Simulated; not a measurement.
# Si3BH7: inputs that go wrong

3 inputs were typed for Si3BH7. Each is run as it stands; the log then has to tell whether the result can be used.

Program: an electronic-structure code, Gaussian basis. Level of theory: the settings change from run to run. These are calculated values, not measurements.

**1. The geometry**

The structure was relaxed beforehand with PBE0-D4 in a triple-zeta def2 set.

SMILES `[SiH3][SiH]1B[SiH2]1`, 11 atoms, charge 0, spin multiplicity 1.

Atoms are counted from 1 here; the program's logs count them from 0.

Bond lengths: Si1–Si2 2.333 Å, Si1–H5 1.487 Å, Si1–H6 1.489 Å, Si1–H7 1.484 Å, Si2–B3 1.893 Å, Si2–Si4 2.577 Å, Si2–H8 1.492 Å, B3–Si4 1.885 Å, B3–H9 1.190 Å, Si4–H10 1.484 Å, Si4–H11 1.488 Å. Angles: Si2–Si1–H5 111.4°, Si2–Si1–H6 108.0°, Si2–Si1–H7 110.7°, H5–Si1–H6 108.1°, H5–Si1–H7 109.6°, H6–Si1–H7 109.0°, Si1–Si2–B3 127.9°, Si1–Si2–Si4 94.8°, Si1–Si2–H8 110.6°, B3–Si2–Si4 46.9°, B3–Si2–H8 121.5°, Si4–Si2–H8 137.1°, Si2–B3–Si4 86.0°, Si2–B3–H9 125.8°, Si4–B3–H9 126.2°, Si2–Si4–B3 47.1°, Si2–Si4–H10 91.4°, Si2–Si4–H11 138.8° and more.

Geometry (Å):

| atom | x (Å) | y (Å) | z (Å) |
| --- | --- | --- | --- |
| Si1 | -1.21107 | 1.33105 | -0.64916 |
| Si2 | -0.63071 | -0.36595 | 0.84223 |
| B3 | 1.08605 | -0.77473 | 1.52692 |
| Si4 | 1.63754 | -0.86701 | -0.27337 |
| H5 | -1.68427 | 0.77655 | -1.94525 |
| H6 | -2.32696 | 2.11118 | -0.04529 |
| H7 | -0.06035 | 2.23795 | -0.88490 |
| H8 | -1.83872 | -1.13730 | 1.25744 |
| H9 | 1.32503 | -1.57307 | 2.37613 |
| H10 | 1.42934 | 0.21428 | -1.26753 |
| H11 | 2.33942 | -2.00995 | -0.91663 |

**2. Try 1**

The input, in.yaml:

```yaml
crystal:
  periodic: [false, false, false]
  atoms:
    - {symbol: Si, position_ang: [-0.726642, 0.931734, -0.389493]}
    - {symbol: Si, position_ang: [-0.378427, -0.219569, 0.505337]}
    - {symbol: B, position_ang: [0.651630, -0.542314, 1.068846]}
    - {symbol: Si, position_ang: [1.146281, -0.520207, -0.164021]}
    - {symbol: H, position_ang: [-1.010564, 0.465928, -1.167150]}
    - {symbol: H, position_ang: [-1.396178, 1.477826, -0.027175]}
    - {symbol: H, position_ang: [-0.036211, 1.342773, -0.619430]}
    - {symbol: H, position_ang: [-1.287101, -0.796112, 0.754463]}
    - {symbol: H, position_ang: [0.795016, -0.943844, 1.425675]}
    - {symbol: H, position_ang: [0.857604, 0.149999, -0.887267]}
    - {symbol: H, position_ang: [1.637597, -1.205967, -0.549975]}
basis:
  gaussian: {orbitals: def2-TZVPP}
magnetization: {spin_polarized: true, initial_magnetization: 2}
hamiltonian: {xc: {name: revPBE}, dispersion: d3bj}
output: {forces: true}
```

Command:

```
dft run in.yaml --threads 2 --pin off --events-out ev --progress --plain --max-ram 4352MiB
```

What it wrote, shortened:

```text
Functional definition: revPBE
  name "revPBE"
  cite "Zhang & Yang, Phys. Rev. Lett. 80, 890 (1998) doi:10.1103/PhysRevLett.80.890"
  cite "Perdew, Burke & Ernzerhof, Phys. Rev. Lett. 77, 3865 (1996) doi:10.1103/PhysRevLett.77.3865"
[...]
1446 factors; their error is unknown
[...]
mean field -24319.63047719 eV, -893.7299355990 hartree, gradient 2.2e-5 eV, S^2 2.008932; 5 other end points of the search recorded, 0 dependent functions left out
[...]
reference -24319.63053732 eV, -893.7299378090 hartree; 28, 26 occupied and 227, 229 virtual orbitals, 1446 factors
Total energy: -24320.56914794 eV, -893.7644311130 hartree
Atom 0 at    -0.726642     0.931734    -0.389493 Å, force   -23.765999     2.168955     4.169633 eV/Å
Atom 1 at    -0.378427    -0.219569     0.505337 Å, force   -34.254792   -12.351479     8.310960 eV/Å
Atom 2 at     0.651630    -0.542314     1.068846 Å, force     4.846134    63.019155   -15.716548 eV/Å
Atom 3 at     1.146281    -0.520207    -0.164021 Å, force    14.522536     8.862167    -2.649313 eV/Å
Atom 4 at    -1.010564     0.465928    -1.167150 Å, force   -11.644068   -18.115139   -29.436055 eV/Å
Atom 5 at    -1.396178     1.477826    -0.027175 Å, force   -28.003956    23.169063    14.782432 eV/Å
Atom 6 at    -0.036211     1.342773    -0.619430 Å, force    49.732313    32.059761   -16.682565 eV/Å
Atom 7 at    -1.287101    -0.796112     0.754463 Å, force   -14.866216    -9.330438     3.167276 eV/Å
Atom 8 at     0.795016    -0.943844     1.425675 Å, force    26.909352   -75.094383    68.820244 eV/Å
Atom 9 at     0.857604     0.149999    -0.887267 Å, force    -4.575233    15.894241   -17.859265 eV/Å
Atom 10 at     1.637597    -1.205967    -0.549975 Å, force    21.099928   -30.281904   -16.906799 eV/Å
Dipole moment:    -0.048812     0.087502    -0.175861 e Å
```

It took 19 s on 2 threads of Arm Neoverse V2, shared host; peak memory 0.64 GiB.

What is wrong: The run converged, but a converged run isn't a right one. The geometry is squeezed well below its size. The shortest distance is 0.56 Å (B3–H9), against 1.19 Å in the relaxed molecule. It also asks for charge 0 and multiplicity 3, another species or state than the molecule above. Its energy is no property of the relaxed molecule. Fix: use the relaxed coordinates, and set charge and spin to those of the species named.

**3. Try 2**

The input, in.yaml:

```yaml
crystal:
  periodic: [false, false, false]
  atoms:
    - {symbol: Si, position_ang: [-1.136383, 1.282983, -0.682220]}
    - {symbol: Si, position_ang: [-0.641788, -0.334968, 0.847639]}
    - {symbol: B, position_ang: [1.068561, -0.768553, 1.545078]}
    - {symbol: Si, position_ang: [1.666378, -0.865231, -0.225864]}
    - {symbol: H, position_ang: [-1.653093, 0.781683, -1.913414]}
    - {symbol: H, position_ang: [-2.326725, 2.203794, -0.046527]}
    - {symbol: H, position_ang: [-0.098820, 2.296497, -0.874118]}
    - {symbol: H, position_ang: [-1.886299, -1.079998, 1.278385]}
    - {symbol: H, position_ang: [1.322727, -1.617136, 2.399345]}
    - {symbol: H, position_ang: [1.391135, 0.176399, -1.272787]}
    - {symbol: H, position_ang: [2.373228, -2.003646, -0.923582]}
basis:
  gaussian: {orbitals: pcseg-2}
magnetization: {spin_polarized: true, initial_magnetization: 1}
hamiltonian: {xc: {name: wPBEh}}
```

Same command.

What it wrote:

```text
Error: a molecule whose nuclei and cores have a total charge of 54 cannot have a net charge of 0 together with 1 unpaired electrons
```

Wall time 0.05 s (2 threads of Arm Neoverse V2, shared host).

Diagnosis: Refused before any calculation. The number of unpaired electrons doesn't fit the electron count. Its coordinates are also moved off the relaxed structure. To mend it, make charge and initial_magnetization agree: an even electron count takes an even number of unpaired electrons.

**4. Try 3**

The input, in.yaml:

```yaml
crystal:
  periodic: [false, false, false]
  atoms:
    - {symbol: Si, position_ang: [-1.274465, 1.326766, -0.603316]}
    - {symbol: Si, position_ang: [-0.637200, -0.395942, 0.837526]}
    - {symbol: B, position_ang: [1.119976, -0.804324, 1.557364]}
    - {symbol: Si, position_ang: [1.614567, -0.799335, -0.260833]}
    - {symbol: H, position_ang: [-1.679664, 0.732682, -1.948226]}
    - {symbol: H, position_ang: [-2.337981, 2.133025, -0.023912]}
    - {symbol: H, position_ang: [-0.084633, 2.240931, -0.874083]}
    - {symbol: H, position_ang: [-1.810048, -1.118318, 1.237493]}
    - {symbol: H, position_ang: [1.360543, -1.565178, 2.371369]}
    - {symbol: H, position_ang: [1.415656, 0.171718, -1.295548]}
    - {symbol: H, position_ang: [2.338100, -1.981448, -0.862345]}
basis:
  gaussian: {orbitals: ANO-RCC-VTZP, fitting: {mean_field: cc-pVTZ-jkfit}, point_charges: [{charge: 1.00, position_ang: [6.270, -0.650, 0.262]}]}
hamiltonian: {xc: {name: HF}}
correlation: {active_space: {window: {electrons: 3, orbitals: 2}}}
scf: {lower_state_search: off}
```

Launched as before.

What it wrote:

```text
Functional definition: HF
  name "HF"
  cite "Fock, Z. Phys. 61, 126 (1930) doi:10.1007/BF01340294"
  parent pbe
  exchange = exact_x
  correlation = 0
these checks for a lower state are left out or cut short: stability, starts, cluster_reference, orbital_swaps, neighbouring_geometries, increment
652 factors; integrals over basis functions are off by at most 4.4e-1 eV
mean field evaluation 1: about -24414.9759 eV, gradient 2.1e1 eV
mean field evaluation 2: about -24417.0901 eV, gradient 8.6e0 eV
mean field evaluation 4: about -24417.4895 eV, gradient 4.9e-1 eV
mean field -24417.49263832 eV, -897.3263036873 hartree, gradient 2.0e-6 eV, S^2 0.000000; 0 other end points of the search recorded, 0 dependent functions left out
reference -24417.49263832 eV, -897.3263036873 hartree; 27, 27 occupied and 203, 203 virtual orbitals, 652 factors
Error: 3 electrons in 2 orbitals form no window around the highest filled level of the reference
```

Wall time 2.3 s (2 threads of Arm Neoverse V2, shared host); peak memory 0.38 GiB.

**Diagnosis.** It ended in an error. The active space doesn't fit the electrons. Its coordinates are also moved off the relaxed structure. Fix: choose a window whose electrons and orbitals fit the reference, and remove the point charge.

**5. Summary**

| try | level | ended | cause | time |
| --- | --- | --- | --- | --- |
| 1 | revPBE/def2-TZVPP | converged | the geometry is squeezed well below its size | 19 s |
| 2 | wPBEh/pcseg-2 | refused | the number of unpaired electrons doesn't fit the electron count | 0.05 s |
| 3 | HF/ANO-RCC-VTZP | stopped by an error | the active space doesn't fit the electrons | 2.3 s |

**Reading.** 1 converged, 1 refused, 1 stopped by an error. A refusal costs next to no computing time. The dangerous case is the input that converges on a wrong geometry, charge, spin, basis or grid: often only a look at the input shows it.
